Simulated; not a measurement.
# AlHCl4: a trial structure relaxed, part 4 of 4

Where does this trial cell of AlHCl4 go when cell and atoms are let free?

DFT PBE, scalar-relativistic, plane waves, PAW.

## Step 5: Relaxation on the finer mesh

The end of the coarse run is made exact in the group found at a tolerance of 0.06 Å and reduced to its primitive cell.

input.yaml reads:

```yaml
crystal:
  lattice:
    - [5.0200921398, 0.0, 0.0]
    - [-2.5100460699, 4.3475273224, 0.0]
    - [0.0, 0.0, 8.0804345317]
  atoms:
    - { symbol: Al, position: [0.6666666667, 0.3333333333, 0.0] }
    - { symbol: H, position: [0.0, 0.0, 0.0] }
    - { symbol: Cl, position: [0.3333333333, 0.6666666667, 0.0] }
    - { symbol: Cl, position: [0.1665831615, 0.333166323, 0.5] }
    - { symbol: Cl, position: [0.666833677, 0.8334168385, 0.5] }
    - { symbol: Cl, position: [0.1665831615, 0.8334168385, 0.5] }
basis:
  ecutwfc: 420
kpoints:
  mp_grid: { grid: [12, 12, 6] }
hamiltonian:
  xc: pbe
scf:
  occupations: { method: gaussian, width: 0.1 }
output:
  forces: true
  stress: true
  eigenvalues: true
relax:
  adjacent_minimum: "off"
  f_tol: 0.01
  max_steps: 80
  cell: { stress_tol: 0.05 }
```

Run with:

```bash
$ dft run input.yaml --threads 1 --pin off --max-ram 2560MiB --backend cpu --events-out ev --progress --plain --runs-dir out
```

The log of the run:

```text
Warning: RAYON_NUM_THREADS=1 ignored (pool sized by the plan → 1); use --threads N
Engine: dft, x86_64-unknown-linux-gnu
Pseudopotentials: kind: paw
Pseudopotential: Al, paw, valence charge 3, recommended cutoff 420 eV (normal), Al.paw
Pseudopotential: H, paw, valence charge 1, recommended cutoff 420 eV (normal), H.paw
Pseudopotential: Cl, paw, valence charge 7, recommended cutoff 420 eV (normal), Cl.paw
Functional definition: PBE
  parameter kappa = 0.804
  parameter beta = 0.06672455060314922
  exchange = pbe_x(kappa = kappa, mu = beta*pi^2/3)
  correlation = pbe_c(beta = beta)
Crystal: 6 atoms, lattice volume = 176.355 Å³
Basis set: ecut = 420 eV, 3441 PW (Γ), exchange–correlation on 72×72×120 points (8 copies of the dense FFT grid, shifted against one another)
Bands: 22, of which v1, the nominal top of the filled ones, is band 16 counted from 1 (15 counted from 0)
Symmetry: 12 space group operations
Space group: P-6m2 (ITA 187), of the structure as read, at distance tolerance 5.6e-5 Å
k-points: 76 of 864 (time reversal used)
Non-local potential: Al, projectors of the file, l = 0: 2, l = 1: 2, l = 2: 1
Non-local potential: H, projectors of the file, l = 0: 2, l = 1: 1
Non-local potential: Cl, projectors of the file, l = 0: 2, l = 1: 2, l = 2: 2
PAW form: soft (Blöchl's): semilocal exchange-correlation on the pseudo side does not see the compensation charge
PAW one-centre angular grid: Al, 110 points (default); XC on 64 Gauss nodes
PAW one-centre angular grid: H, 110 points (default); XC on 64 Gauss nodes
PAW one-centre angular grid: Cl, 110 points (default); XC on 64 Gauss nodes
Initial density: superposition of atomic densities (neutral atoms: chi_scale 0, normalization atom), corrected by the library's trained network
Initial wavefunctions: pseudopotential atomic-orbital guess
Functional: x = pbe(κ = 0.804, μ = 0.2195149727645171), c = pbe(β = 0.06672455060314922)
SCF iter   1: F=—  HF=-4868.336553 eV  |F-HF|=—  |Δ(HF+E_count)|=         —  Δρ=2.46e-2  dr2=4.59e0  ethr=1.77e-3  ⟨swp⟩=7.6  Hψ=9085  notcnv=0
preconditioner: auto → LDOS  [metal: Δε(μ)=0.002 eV  Ē_g=8.700 eV  σ=0.100 eV  W_gap=0.01  n_scr=22 (ndim 8)  ℏωp=15.3 eV  f_vac=0.134  D(μ)=3.77/eV (n_scr^D=22)  β→1.0]
SCF iter   2: F=—  HF=-4867.987330 eV  |F-HF|=—  |Δ(HF+E_count)|=   3.49e-1  Δρ=4.52e-3  dr2=6.61e-2  ethr=1.77e-3  ⟨swp⟩=2.3  Hψ=2585  notcnv=0  defer=48
SCF iter   3: F=—  HF=-4867.997083 eV  |F-HF|=—  |Δ(HF+E_count)|=   9.75e-3  Δρ=2.84e-3  dr2=2.48e-2  ethr=2.07e-4  ⟨swp⟩=2.0  Hψ=2160  notcnv=0  defer=48
SCF iter   4: F=—  HF=-4867.996053 eV  |F-HF|=—  |Δ(HF+E_count)|=   1.03e-3  Δρ=2.05e-3  dr2=1.29e-2  ethr=7.75e-5  ⟨swp⟩=1.0  Hψ=1624  notcnv=0  defer=48
SCF iter   5: F=—  HF=-4867.995115 eV  |F-HF|=—  |Δ(HF+E_count)|=   9.38e-4  Δρ=1.13e-3  dr2=3.79e-3  ethr=4.03e-5  ⟨swp⟩=2.0  Hψ=2476  notcnv=0  defer=48
SCF iter   6: F=—  HF=-4867.994233 eV  |F-HF|=—  |Δ(HF+E_count)|=   8.82e-4  Δρ=3.73e-4  dr2=4.61e-4  ethr=1.19e-5  ⟨swp⟩=2.0  Hψ=2476  notcnv=0  defer=48
SCF iter   7: F=—  HF=-4867.994275 eV  |F-HF|=—  |Δ(HF+E_count)|=   4.15e-5  Δρ=1.47e-4  dr2=9.06e-5  ethr=1.44e-6  ⟨swp⟩=2.4  Hψ=2518  notcnv=0  defer=48
SCF iter   8: F=—  HF=-4867.994217 eV  |F-HF|=—  |Δ(HF+E_count)|=   5.79e-5  Δρ=6.94e-5  dr2=1.95e-5  ethr=2.83e-7  ⟨swp⟩=2.0  Hψ=1809  notcnv=0  defer=48
SCF iter   9: F=—  HF=-4867.994213 eV  |F-HF|=—  |Δ(HF+E_count)|=   3.71e-6  Δρ=2.52e-5  dr2=1.74e-6  ethr=6.09e-8  ⟨swp⟩=2.0  Hψ=1833  notcnv=0  defer=48
SCF iter  10: F=-4867.994213 eV  HF=-4867.994213 eV  |F-HF|=3.32e-8  |Δ(HF+E_count)|=   1.41e-7  Δρ=5.29e-6  dr2=6.93e-8  ethr=3.13e-10  ⟨swp⟩=7.6  Hψ=8581  notcnv=0
SCF 1 converged in 10 iterations: F = -4867.994213 eV  dr2 = 6.93e-8
relax step   1: F+E_penalty+E_count = -4867.99421314 eV  Δ(F+E_penalty+E_count) = +0.000e0 eV  max|allowed force component| = 2.668e-2 eV/Å  Δτ_max = 0.0000 Å  P = +0.210 GPa  Ω = 176.355 Å³  (10 SCF iters, dr2 threshold 1.00e-7 eV, accepted)
Crystal: 6 atoms, lattice volume = 177.045 Å³
Initial density: handed on by an earlier stage of this run
Initial wavefunctions: those handed on with the density
iter 1 solved again at ethr=1.52e-5 eV; its pass at ethr=3.10e-3 eV (dr2=4.87e-3 eV) is discarded
SCF iter   1: F=—  HF=-4867.995639 eV  |F-HF|=—  |Δ(HF+E_count)|=         —  Δρ=8.60e-4  dr2=4.80e-3  ethr=1.52e-5  ⟨swp⟩=1.0  Hψ=7894  notcnv=0
preconditioner: auto → LDOS  [metal: Δε(μ)=0.005 eV  Ē_g=9.017 eV  σ=0.100 eV  W_gap=0.03  n_scr=22 (ndim 8)  ℏωp=15.7 eV  f_vac=0.132  D(μ)=5.92/eV (n_scr^D=36)  β→1.0]
SCF iter   2: F=—  HF=-4867.995286 eV  |F-HF|=—  |Δ(HF+E_count)|=   3.53e-4  Δρ=3.20e-4  dr2=3.24e-4  ethr=1.50e-5  ⟨swp⟩=1.0  Hψ=1672  notcnv=0
SCF iter   3: F=—  HF=-4867.995285 eV  |F-HF|=—  |Δ(HF+E_count)|=   4.87e-7  Δρ=2.34e-4  dr2=1.71e-4  ethr=1.01e-6  ⟨swp⟩=1.0  Hψ=1672  notcnv=0
SCF iter   4: F=—  HF=-4867.995224 eV  |F-HF|=—  |Δ(HF+E_count)|=   6.10e-5  Δρ=1.31e-4  dr2=5.17e-5  ethr=5.34e-7  ⟨swp⟩=1.0  Hψ=1672  notcnv=0
SCF iter   5: F=—  HF=-4867.995218 eV  |F-HF|=—  |Δ(HF+E_count)|=   6.14e-6  Δρ=5.57e-5  dr2=9.05e-6  ethr=1.61e-7  ⟨swp⟩=2.0  Hψ=2532  notcnv=0
SCF iter   6: F=—  HF=-4867.995216 eV  |F-HF|=—  |Δ(HF+E_count)|=   1.84e-6  Δρ=1.12e-5  dr2=4.19e-7  ethr=2.83e-8  ⟨swp⟩=2.0  Hψ=2524  notcnv=0
SCF iter   7: F=-4867.995216 eV  HF=-4867.995216 eV  |F-HF|=9.27e-9  |Δ(HF+E_count)|=   1.51e-7  Δρ=3.43e-6  dr2=4.72e-8  ethr=7.94e-10  ⟨swp⟩=5.1  Hψ=7210  notcnv=0
SCF 2 converged in 7 iterations: F = -4867.995216 eV  dr2 = 4.72e-8
relax step   2: F+E_penalty+E_count = -4867.99521643 eV  Δ(F+E_penalty+E_count) = -1.003e-3 eV  max|allowed force component| = 7.703e-3 eV/Å  Δτ_max = 0.0008 Å  P = +0.079 GPa  Ω = 177.045 Å³  energy of the carried Pulay correction = -5.015e-5 eV  (7 SCF iters, dr2 threshold 2.54e-7 eV, accepted)
Crystal: 6 atoms, lattice volume = 177.417 Å³
iter 1 solved again at ethr=5.77e-6 eV; its pass at ethr=3.10e-3 eV (dr2=1.85e-3 eV) is discarded
SCF iter   1: F=—  HF=-4867.995579 eV  |F-HF|=—  |Δ(HF+E_count)|=         —  Δρ=5.28e-4  dr2=1.80e-3  ethr=5.77e-6  ⟨swp⟩=2.0  Hψ=8910  notcnv=0
preconditioner: auto → LDOS  [metal: Δε(μ)=0.006 eV  Ē_g=8.998 eV  σ=0.100 eV  W_gap=0.04  n_scr=22 (ndim 8)  ℏωp=15.6 eV  f_vac=0.132  D(μ)=5.99/eV (n_scr^D=36)  β→1.0]
SCF iter   2: F=—  HF=-4867.995435 eV  |F-HF|=—  |Δ(HF+E_count)|=   1.44e-4  Δρ=1.98e-4  dr2=1.25e-4  ethr=5.64e-6  ⟨swp⟩=1.0  Hψ=1672  notcnv=0
SCF iter   3: F=—  HF=-4867.995436 eV  |F-HF|=—  |Δ(HF+E_count)|=   9.33e-7  Δρ=1.49e-4  dr2=6.86e-5  ethr=3.90e-7  ⟨swp⟩=1.0  Hψ=1672  notcnv=0
SCF iter   4: F=—  HF=-4867.995430 eV  |F-HF|=—  |Δ(HF+E_count)|=   6.14e-6  Δρ=6.32e-5  dr2=1.05e-5  ethr=2.15e-7  ⟨swp⟩=1.1  Hψ=1680  notcnv=0
SCF iter   5: F=—  HF=-4867.995380 eV  |F-HF|=—  |Δ(HF+E_count)|=   5.03e-5  Δρ=2.74e-5  dr2=2.27e-6  ethr=3.28e-8  ⟨swp⟩=2.0  Hψ=2544  notcnv=0
SCF iter   6: F=—  HF=-4867.995379 eV  |F-HF|=—  |Δ(HF+E_count)|=   3.58e-7  Δρ=7.06e-6  dr2=1.48e-7  ethr=7.09e-9  ⟨swp⟩=2.0  Hψ=2524  notcnv=0
SCF iter   7: F=-4867.995379 eV  HF=-4867.995379 eV  |F-HF|=2.57e-9  |Δ(HF+E_count)|=   1.70e-7  Δρ=1.78e-6  dr2=1.45e-8  ethr=1.18e-10  ⟨swp⟩=5.2  Hψ=6975  notcnv=0
SCF 3 converged in 7 iterations: F = -4867.995379 eV  dr2 = 1.45e-8
relax step   3: F+E_penalty+E_count = -4867.99537936 eV  Δ(F+E_penalty+E_count) = -1.629e-4 eV  max|allowed force component| = 2.073e-3 eV/Å  Δτ_max = 0.0002 Å  P = -0.003 GPa  Ω = 177.417 Å³  energy of the carried Pulay correction = -7.715e-5 eV  (7 SCF iters, dr2 threshold 3.78e-8 eV, accepted)
Basis set: ecut = 420 eV, 3441 PW (Γ), exchange–correlation on 72×72×108 points (8 copies of the dense FFT grid, shifted against one another)
Initial wavefunctions: pseudopotential atomic-orbital guess (no wavefunctions were taken with the density)
iter 1 solved again at ethr=1.48e-7 eV; its pass at ethr=3.10e-3 eV (dr2=4.73e-5 eV) is discarded
SCF iter   1: F=—  HF=-4867.995379 eV  |F-HF|=—  |Δ(HF+E_count)|=         —  Δρ=1.52e-5  dr2=2.69e-8  ethr=1.48e-7  ⟨swp⟩=3.2  Hψ=13644  notcnv=0
preconditioner: auto → LDOS  [metal: Δε(μ)=0.008 eV  Ē_g=8.994 eV  σ=0.100 eV  W_gap=0.05  n_scr=22 (ndim 8)  ℏωp=15.6 eV  f_vac=0.131  D(μ)=6.12/eV (n_scr^D=42)  β→1.0]
SCF iter   2: F=—  HF=-4867.995464 eV  |F-HF|=—  |Δ(HF+E_count)|=   8.53e-5  Δρ=1.59e-6  dr2=8.18e-9  ethr=8.41e-11  ⟨swp⟩=2.5  Hψ=3122  notcnv=0
SCF iter   3: F=—  HF=-4867.995464 eV  |F-HF|=—  |Δ(HF+E_count)|=   1.85e-9  Δρ=1.05e-6  dr2=3.66e-9  ethr=2.56e-11  ⟨swp⟩=1.9  Hψ=2426  notcnv=0
SCF iter   4: F=—  HF=-4867.995464 eV  |F-HF|=—  |Δ(HF+E_count)|=  4.91e-11  Δρ=8.30e-7  dr2=2.07e-9  ethr=1.14e-11  ⟨swp⟩=2.0  Hψ=2524  notcnv=0
SCF iter   5: F=—  HF=-4867.995464 eV  |F-HF|=—  |Δ(HF+E_count)|=  5.42e-10  Δρ=3.77e-7  dr2=4.18e-10  ethr=6.48e-12  ⟨swp⟩=2.0  Hψ=2524  notcnv=0
SCF iter   6: F=—  HF=-4867.995464 eV  |F-HF|=—  |Δ(HF+E_count)|=   1.45e-9  Δρ=2.22e-7  dr2=1.18e-10  ethr=1.31e-12  ⟨swp⟩=2.5  Hψ=2567  notcnv=0
SCF iter   7: F=-4867.995464 eV  HF=-4867.995464 eV  |F-HF|=9.09e-13  |Δ(HF+E_count)|=   1.55e-9  Δρ=9.46e-8  dr2=2.87e-11  ethr=1.00e-12  ⟨swp⟩=4.3  Hψ=5441  notcnv=0
SCF 4 converged in 7 iterations: F = -4867.995464 eV  dr2 = 2.87e-11
relax step   4: F+E_penalty+E_count = -4867.99546393 eV  Δ(F+E_penalty+E_count) = -8.457e-5 eV  max|allowed force component| = 2.078e-3 eV/Å  Δτ_max = 0.0000 Å  P = -0.002 GPa  Ω = 177.417 Å³  stress off target by 1.02e-2 GPa  SCF on the basis re-selected at this cell (its energy is not comparable with the rows above)  (7 SCF iters)
basis re-selected at this cell: Δ(F+E_penalty+E_count) = -8.457e-5 eV, ΔP = +0.000 GPa vs the last step (what re-selecting the basis moved, of the pressure what is left beyond the Pulay correction that the steps carried, after the strain that the cell walked since its last selection, with what the two solves' SCF thresholds leave and, on support functions, any second-order correction that the steps lacked; it is no measure of the basis error at this ecutwfc). The dense FFT grid was sized anew with the basis: this SCF ran on 36×36×54 points, the steps before it on 36×36×60, so part of this shift can come from that change (see relax.cell in the input reference). This SCF's stress stands 1.02e-2 GPa from its target on what of the cell is left free (relax.cell.stress_tol is 5.00e-2 GPa) and its largest allowed force component is 2.08e-3 eV/Å (relax.f_tol is 1.00e-2 eV/Å): within both
SCF converged after 7 iterations
Free energy (F): -4867.995464 eV
Harris-Foulkes:  -4867.995464 eV  (|F-HF|=9.09e-13)
Internal energy: -4867.964887 eV  (E = F + TS)
E sigma→0 (E₀):  -4867.980175 eV
Entropy (-TS):   -0.030577 eV (-5.096 meV/atom)
Fermi energy:    0.595928 eV
--- Per-component energies (eV) ---
  E_band       = -170.900123
  E_kinetic    = 665.245683
  E_local      = -1622.105437  (includes V_loc(G=0)·N_el)
  E_nonlocal   = 127.329153
  E_hartree    = 582.343448
  E_xc         = -469.021147
  E_vxc        = -517.542200  (∫ρ·V_xc dr)
  E_paw        = -3101.912774  (= ΣΔE_a)
  E_vpaw       = 11.486207  (= ΣTr[D̂ρ^β])
  E_aug_tail   = -0.000522  (compensation charges beyond the density's cutoff)
  E_ewald      = -1049.843290
  E_smearing   = -0.030577  (= −TS)
  E_closure    = 0.000000  (closes the sum)
  Σ components = -4867.995464   (vs F -4867.995464, Δ=0.00e0)
--- Forces (eV/Å), atoms counted from 1 ---
  atom   1  Al    -0.00000000     0.00000000    -0.00000000
  atom   2  H     -0.00000000     0.00000000    -0.00000000
  atom   3  Cl    -0.00000000    -0.00000000     0.00000000
  atom   4  Cl     0.00000000     0.00207787     0.00000000
  atom   5  Cl    -0.00179949    -0.00103894     0.00000000
  atom   6  Cl     0.00179949    -0.00103894    -0.00000000
  max |Σ_I F_I| component: 5.51e-17 eV/Å
--- Stress (GPa, compression-positive) ---
        0.001704      -0.000000       0.000000
       -0.000000       0.001704       0.000000
        0.000000       0.000000      -0.010211
  P = ⅓ Tr σ = -0.0023 GPa (-0.023 kbar)
--- Band table (eV; the first three rows and the last of 76) ---
  k-point 0: bands = ["-16.5446", "-13.8103", "-13.1968", "-13.1968", "-7.1579", "-4.3758", "-4.3758", "-3.7459", "-2.4860", "-2.3427", "-2.3427", "-1.6859", "-0.9784", "-0.9784", "1.3274", "1.4435", "2.3922", "2.3922", "3.6459", "4.0177", "4.0177", "5.5542"]
  k-point 1: bands = ["-16.5445", "-13.8104", "-13.1968", "-13.1968", "-7.1579", "-4.3757", "-4.3757", "-3.7426", "-2.4678", "-2.3441", "-2.3441", "-1.7117", "-0.9765", "-0.9765", "1.3277", "1.4435", "2.3922", "2.3922", "3.5450", "4.0152", "4.0152", "5.7916"]
  k-point 2: bands = ["-16.5445", "-13.8107", "-13.1968", "-13.1968", "-7.1581", "-4.3755", "-4.3755", "-3.7359", "-2.4264", "-2.3468", "-2.3468", "-1.7680", "-0.9728", "-0.9728", "1.3284", "1.4435", "2.3924", "2.3924", "3.3836", "4.0104", "4.0104", "6.2606"]
  k-point 75: bands = ["-15.2689", "-15.2672", "-13.7572", "-13.3559", "-4.0432", "-4.0414", "-3.8342", "-3.3562", "-3.2291", "-2.5413", "-2.4873", "-1.6269", "-1.0974", "-0.5492", "-0.5485", "0.3428", "0.4479", "0.5745", "3.2731", "3.8671", "6.3827", "6.6295"]
--- Relaxed structure (3 steps of the walk, 3 accepted, 1 SCFs on fresh bases) ---
  F+E_penalty+E_count = -4867.99546393 eV   max|allowed force component| = 2.078e-3 eV/Å   (the final SCF, on the basis selected at the relaxed cell)
  cell:  # Å, volume = 177.4172 Å³
    - [5.037224934336016, 9.510611486753135e-19, -2.4167970272048186e-19]
    - [-2.518612467168008, 4.36236475771139, 1.2083985136024014e-19]
    - [-3.8901218565135424e-19, -2.96010886611959e-33, 8.073880725651822]
  atoms:
    - { symbol: Al, position: [0.6666666666666666, 0.3333333333333333, -4.634268928681786e-34] }
    - { symbol: H, position: [1.1077053815085991e-20, 4.156393937990473e-21, -4.790172834397433e-34] }
    - { symbol: Cl, position: [0.33333333333333326, 0.6666666666666667, -6.409305628074649e-34] }
    - { symbol: Cl, position: [0.1666989348184057, 0.3333978696368114, 0.4999999999999999] }
    - { symbol: Cl, position: [0.6666021303631885, 0.8333010651815943, 0.4999999999999999] }
    - { symbol: Cl, position: [0.16669893481840561, 0.8333010651815943, 0.4999999999999999] }
```

Wall time 2.3 min (1 thread of Intel Xeon at 2.70GHz, shared host); peak memory 0.58 GiB.

Step by step:

```
step  E - E(step 1) (eV/cell)  largest force component (eV/Å)  pressure (GPa)  volume (Å³)
   1                   0.0000                          0.0267            0.21       176.36
   2                  -0.0010                          0.0077            0.08       177.04
   3                  -0.0012                          0.0021            0.00       177.42
   4                  -0.0013                          0.0021            0.00       177.42
```

Step 1 is the start. Step 4 repeats the geometry before it on a plane-wave basis chosen anew for that cell, so its energy need not be comparable with the rows above.

|  | before | after | change |
| --- | --- | --- | --- |
| a (Å) | 5.020 | 5.037 | +0.3 % |
| b (Å) | 5.020 | 5.037 | +0.3 % |
| c (Å) | 8.080 | 8.074 | -0.1 % |
| volume (Å³/atom) | 29.39 | 29.57 | +0.6 % |
| shortest distance (Å) | 2.509 | 2.518 | +0.4 % |
| space group (0.01 Å) | P-6m2 | P-6m2 | same |

The run keeps the 12 symmetry operations of the start, so it could not have lowered the symmetry.

## Step 6: Summary of results

What follows sums up all 4 parts. Changes of volume or cell count from the first structure of part 1.

| quantity | value |
| --- | --- |
| symmetry at the end (tolerance 0.05 Å) | space group P-6m2 (No. 187) |
| conventional cell | a = 5.037 Å, b = 5.037 Å, c = 8.074 Å, α = 90.00°, β = 90.00°, γ = 120.00° |
| volume | 29.57 Å³/atom |
| energy over the elements (uncorrected; H, N, O, F and Cl as molecules) | +0.53 eV/atom |
| gap on the mesh | none (metal) |

**Reading.** The space group P-6m2 (No. 187) is kept, and the volume per atom grows by 22.9 % from the first guess. With a positive formation energy it can't be a ground state. No finished test with a distortion of lower symmetry is shown, so the end may be a saddle point. The final runs have no spin polarisation, so no magnetic state was tried and one may lie lower. Layers here are held mostly by dispersion, which this level lacks, so their spacing and the stiffness across them are unreliable there.
